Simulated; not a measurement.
**HgPd: varying the input**

The task: vary one input for HgPd at random, run each variation, and where one fails, undo its changes one group at a time.

Program: an electronic-structure code. Level of theory: DFT PBE, scalar-relativistic, plane waves, PAW for the reference; the trials change it, as their inputs show. These are calculated values, not measurements.

8 further runs of the same task are left out: 1 for a broken database entry, 7 set aside as unsound or not needed.

## (1) The structure to begin with

The structure is tetragonal, space group P4/mmm (No. 123). The conventional cell has a = 3.030 Å, b = 3.030 Å, c = 3.692 Å, α = 90.00°, β = 90.00°, γ = 90.00°. Hg (site symmetry 4/mmm) has 8 Pd at 2.83 Å and 4 Hg at 3.03 Å as nearest neighbours. Around Pd (site symmetry 4/mmm) lie 8 Hg at 2.83 Å and 4 Pd at 3.03 Å.

As a file:

```
Hg Pd
1.0
     3.02995    0.00000    0.00000
     0.00000    3.02995    0.00000
     0.00000    0.00000    3.69200
Hg Pd
1 1
Direct
  0.00000 0.00000 0.00000
  0.50000 0.50000 0.50000
```

Source of the structure: the Crystallography Open Database. It is taken as it stands there.

## (2) The reference input

The input, input.yaml:

```yaml
crystal:
  lattice:
    - [3.0299525574, 0.0, 0.0]
    - [0.0, 3.0299525574, 0.0]
    - [0.0, 0.0, 3.692]
  atoms:
    - { symbol: Hg, position: [0.0, 0.0, 0.0] }
    - { symbol: Pd, position: [0.5, 0.5, 0.5] }
basis:
  ecutwfc: 420
kpoints:
  mp_grid: { grid: [6, 6, 4] }
hamiltonian:
  xc: pbe
scf:
  occupations: { method: gaussian, width: 0.1 }
output:
  forces: true
  stress: true
  eigenvalues: true
```

It was run beforehand and gave: -10393.3069 eV/atom at zero smearing, pressure 8.18 GPa, largest force 0.000 eV/Å, no gap on the mesh, in 6 SCF cycles and 4.4 s.

These settings were drawn at random to show what each does; none of the numbers is a converged property of the crystal. Energies are extrapolated to zero smearing. Many trials also carry a cap on SCF cycles, which stays when other changes are undone.

## (3) Trial 1

The input, input.yaml:

```yaml
crystal:
  lattice:
    - [3.0299525574, 0.0, 0.0]
    - [0.0, 3.0299525574, 0.0]
    - [0.0, 0.0, 3.692]
  atoms:
    - { symbol: Hg, position: [0.0, 0.0, 0.0] }
    - { symbol: Pd, position: [0.5, 0.5, 0.5], spin: -2.0 }
basis:
  ecutwfc: 160
  ecutrho_ratio: 10
kpoints:
  mp_grid: { grid: [6, 6, 4] }
hamiltonian:
  xc: pbe
scf:
  occupations: { method: fermi_dirac, width: 0.0074 }
  lower_state_search: "off"
output:
  forces: true
  stress: true
  eigenvalues: true
  populations: true
  dos: { projected: true }
magnetization:
  spin_polarized: true
```

On the command line:

```sh
> dft run input.yaml --threads 1 --pin off --max-ram 1331MiB --backend cpu --events-out ev --progress --plain --runs-dir out
```

The log of the run, shortened:

```text
Warning: basis.ecutwfc = 160 eV is below the records' recommended 420 eV, and the density's cutoff is lower with it unless basis.ecutrho_ratio is high enough to keep the records' density cutoff: compare with a run at a higher cutoff
Warning: basis.ecutrho_ratio = 10 (ecutrho = 1600 eV) is below the records' recommended 1680 eV
Warning: RAYON_NUM_THREADS=1 ignored (pool sized by the plan → 1); use --threads N
[...]
Pseudopotentials: kind: paw
Pseudopotential: Hg, paw, valence charge 20, recommended cutoff 420 eV (normal), Hg.paw
Pseudopotential: Pd, paw, valence charge 18, recommended cutoff 420 eV (normal), Pd.paw
Functional definition: PBE
[...]
Crystal: 2 atoms, lattice volume = 33.895 Å³
Basis set: ecut = 160 eV, 147 PW (Γ), exchange–correlation on 40×40×50 points (8 copies of the dense FFT grid, shifted against one another)
Bands: 24, of which v1, the nominal top of the filled ones, is band 19 counted from 1 (18 counted from 0)
Symmetry: 16 space group operations
Space group: P4/mmm (ITA 123), of the structure as read, at distance tolerance 3.2e-5 Å
Magnetic group: BNS 123.339 (UNI 999), of the structure as read, at distance tolerance 3.2e-5 Å
k-points: 30 of 144
[...]
Starting moments: Σ|m| = 2 μB on 1 of 2 sites
[...]
SCF iter   1: F=—  HF=-20724.014439 eV  |F-HF|=—  |Δ(HF+E_count)|=         —  Δρ=2.86e-1 (↑1.75e-1 ↓2.86e-1)  dr2=5.39e1  dr2_m=1.85e0  M=-0.430 μB ∫|m|=0.569 μB  β_m=0.30  ethr=3.10e-3  ⟨swp⟩=3.9  Hψ=5029  notcnv=0
[...]
spin=Collinear: Kerker preconditioning applied to the charge; magnetization (m = ρ↑ − ρ↓) channel mixes plain (no charge-response kernel on spin).
[...]
spin-set hold released at iteration 7 (site moments contracting): the magnetisation degrees of freedom join the quasi-Newton model from the next iteration; the mixer history was flushed
[...]
SCF iter  16: F=-20702.299494 eV  HF=-20702.299494 eV  |F-HF|=7.28e-12  |Δ(HF+E_count)|=  2.04e-10  Δρ=2.08e-7 (↑2.08e-7 ↓1.94e-7)  dr2=8.10e-12  dr2_m=1.12e-11  M=0.000 μB ∫|m|=0.000 μB  ethr=1.00e-12  ⟨swp⟩=1.0  Hψ=3591  notcnv=0
WARN: the starting moments were not kept: the SCF closed with an absolute magnetisation of 2.0e-5 μB, where they sum to 2 μB in size (1 site). That is at most 0.1 of that sum. Measured as dr2_m measures the in/out step, that magnetisation stands 7.3e-11 eV from none, at or under the [...]
SCF converged after 16 iterations
Magnetization: 0.0000 μB (19.0000 up, 19.0000 down)
Absolute magnetization: 0.0000 μB (∫|ρ↑−ρ↓|, with the PAW one-centre terms)
Spin contamination: 0.0000 ħ² per cell (⟨S²⟩ above its minimum at these occupations)
Per-site moments (μB) at R_I (Å): [(8.185222056997776e-6, 1.1665819617517785), (8.199760652923497e-6, 1.1665819617517785)]
Free energy (F): -20702.299494 eV
[...]
E sigma→0 (E₀):  -20702.299211 eV
Entropy (-TS):   -0.000566 eV (-0.283 meV/atom)
Fermi energy:    19.961536 eV
[...]
--- Forces (eV/Å), atoms counted from 1 ---
  atom   1  Hg    -0.00000000    -0.00000000     0.00000000
  atom   2  Pd     0.00000000     0.00000000     0.00000000
[...]
--- Stress (GPa, compression-positive) ---
      -57.488342       0.000000       0.000000
        0.000000     -57.488342       0.000000
        0.000000       0.000000     -51.940892
  P = ⅓ Tr σ = -55.6392 GPa (-556.392 kbar)
--- Band table (eV; the first three rows and the last of 60) ---
  k-point 0 ↑: bands = ["-104.4587", "-72.3852", "-50.0535", "-50.0004", "-50.0004", "-34.3162", "-34.1906", "-34.1906", "10.5921", "11.0798", "11.2705", "12.4419", "12.4419", "12.4998", "16.9970", "17.5894", "18.5534", "18.6168", "18.6168", "24.3742", "28.9907", "29.7117", "29.7117", "35.8178"]
[...]
--- Löwdin populations: 2 sites ---
  site symbol       q [e]    m [muB]
     0     Hg     19.6122     0.0000
     1     Pd     17.7580     0.0000
  spilling = 0.016573 (of n_electrons = 38.000000)
```

Run time: 7.2 s. Hardware: 1 thread of an x86-64 CPU, shared host; peak memory 0.29 GiB.

The run converges in 16 SCF iterations on 30 irreducible k-points: energy 42.16 eV per atom above the reference, pressure -55.64 GPa, no gap on the mesh, cell moment 0.00 μB. It warns that the cutoff lies under the recommended one; that the starting moments were lost.

## (4) Trial 2

Changes to input.yaml since step 2:

```diff
@@ -15,3 +15,3 @@
 scf:
-  occupations: { method: gaussian, width: 0.1 }
+  occupations: { method: fermi_dirac, width: "3000 K" }
 output:
@@ -20 +20,4 @@
   eigenvalues: true
+magnetization:
+  spin_polarized: true
+  initial_magnetization: 0.0
```

On the command line:

```sh
> dft run input.yaml --threads 1 --pin off --max-ram 1331MiB --backend cpu --events-out ev --progress --plain --runs-dir out
```

The log of the run, shortened:

```text
Warning: RAYON_NUM_THREADS=1 ignored (pool sized by the plan → 1); use --threads N
band count auto-derived: 24 (N_el = 38.0; filled up to band 19; 23 by the electrons, moments and atoms)
[...]
Pseudopotentials: kind: paw
Pseudopotential: Hg, paw, valence charge 20, recommended cutoff 420 eV (normal), Hg.paw
Pseudopotential: Pd, paw, valence charge 18, recommended cutoff 420 eV (normal), Pd.paw
Functional definition: PBE
[...]
Crystal: 2 atoms, lattice volume = 33.895 Å³
Basis set: ecut = 420 eV, 629 PW (Γ), exchange–correlation on 48×48×50 points (8 copies of the dense FFT grid, shifted against one another)
Bands: 24, of which v1, the nominal top of the filled ones, is band 19 counted from 1 (18 counted from 0)
Symmetry: 16 space group operations
Space group: P4/mmm (ITA 123), of the structure as read, at distance tolerance 3.2e-5 Å
k-points: 30 of 144
[...]
SCF converged after 9 iterations
Magnetization: 0.0000 μB (19.0000 up, 19.0000 down)
Absolute magnetization: 0.0000 μB (∫|ρ↑−ρ↓|)
Spin contamination: 0.0000 ħ² per cell (⟨S²⟩ above its minimum at these occupations)
Per-site moments (μB) at R_I (Å): [(0.0, 1.1665819617517785), (0.0, 1.1665819617517785)]
Free energy (F): -20786.682336 eV
[...]
E sigma→0 (E₀):  -20786.611758 eV
Entropy (-TS):   -0.141157 eV (-70.578 meV/atom)
Fermi energy:    19.709168 eV
[...]
--- Forces (eV/Å), atoms counted from 1 ---
  atom   1  Hg    -0.00000000     0.00000000     0.00000000
  atom   2  Pd     0.00000000     0.00000000     0.00000000
[...]
--- Stress (GPa, compression-positive) ---
        8.936981       0.000000       0.000000
        0.000000       8.936981       0.000000
        0.000000       0.000000       7.709793
  P = ⅓ Tr σ = 8.5279 GPa (85.279 kbar)
--- Band table (eV; the first three rows and the last of 60) ---
[... band rows left out ...]
[...]
```

It took 12 s on 1 thread of an x86-64 CPU, shared host; peak memory 0.33 GiB.

The run converges in 9 SCF iterations on 30 irreducible k-points: energy 1.05 meV per atom above the reference, pressure 8.53 GPa, no gap on the mesh, cell moment 0.00 μB. It warns that no starting moments were given.

## (5) Trial 3

Changes to input.yaml since step 2:

```diff
@@ -13,3 +13,3 @@
 hamiltonian:
-  xc: pbe
+  xc: blyp
 scf:
@@ -20 +20,2 @@
   eigenvalues: true
+  dos: { projected: true }
```

On the command line:

```sh
> dft run input.yaml --threads 1 --pin off --max-ram 1331MiB --backend cpu --events-out ev --progress --plain --runs-dir out
```

The log of the run, shortened:

```text
[...]
SCF converged after 7 iterations
Free energy (F): -20828.378635 eV
[...]
E sigma→0 (E₀):  -20828.376116 eV
Entropy (-TS):   -0.005038 eV (-2.519 meV/atom)
Fermi energy:    20.311402 eV
[...]
--- Forces (eV/Å), atoms counted from 1 ---
  atom   1  Hg     0.00000000     0.00000000     0.00000000
  atom   2  Pd     0.00000000    -0.00000000     0.00000000
[...]
--- Stress (GPa, compression-positive) ---
       17.918540       0.000000       0.000000
        0.000000      17.918540       0.000000
        0.000000       0.000000      18.114567
  P = ⅓ Tr σ = 17.9839 GPa (179.839 kbar)
--- Band table (eV; the first three rows and the last of 30) ---
  k-point 0: bands = ["-95.0646", "-63.9190", "-43.4437", "-43.4437", "-43.4381", "-29.6959", "-29.6311", "-29.6311", "10.6103", "11.6258", "11.9415", "13.1747", "13.1747", "13.6502", "16.8931", "17.5055", "18.7164", "18.7164", "18.8317", "23.0881", "28.3929", "28.3929", "28.7228"]
[...]
```

Run time: 5.5 s. Hardware: 1 thread of an x86-64 CPU, shared host; peak memory 0.31 GiB.

The run converges in 7 SCF iterations on 30 irreducible k-points: pressure 17.98 GPa, no gap on the mesh.

## (6) Trial 4

Changes to input.yaml since step 2:

```diff
@@ -9,3 +9,3 @@
 basis:
-  ecutwfc: 420
+  ecutwfc: 16.0
 kpoints:
@@ -14,4 +14,8 @@
   xc: pbe
+  dispersion: d3bj
 scf:
-  occupations: { method: gaussian, width: 0.1 }
+  occupations: { method: cold, width: 0.24 }
+  mixing: { algorithm: msr1, ndim: 1, globalisation: backtrack }
+  initial_density: { chi_scale: 0, normalization: atom }
+  max_iter: 71
 output:
```

On the command line:

```sh
> dft run input.yaml --threads 1 --pin off --max-ram 1331MiB --backend cpu --events-out ev --progress --plain --runs-dir out
```

The log of the run:

```text
Error: inconsistent input (scf.mixing.globalisation, scf.mixing.algorithm): a globalisation arm cannot compose with algorithm: msr1 — msr1 already controls and certifies its own steps through its trust region, and a second step-length controller rescaling those steps invalidates its predictive record; use one or the other (dropping the algorithm lets auto select broyden under the globalisation)
```

Run time: 0.06 s. Hardware: 1 thread, shared host; peak memory 0.07 GiB.

The program refuses the input.

(Part 1 of 2 ends here.)
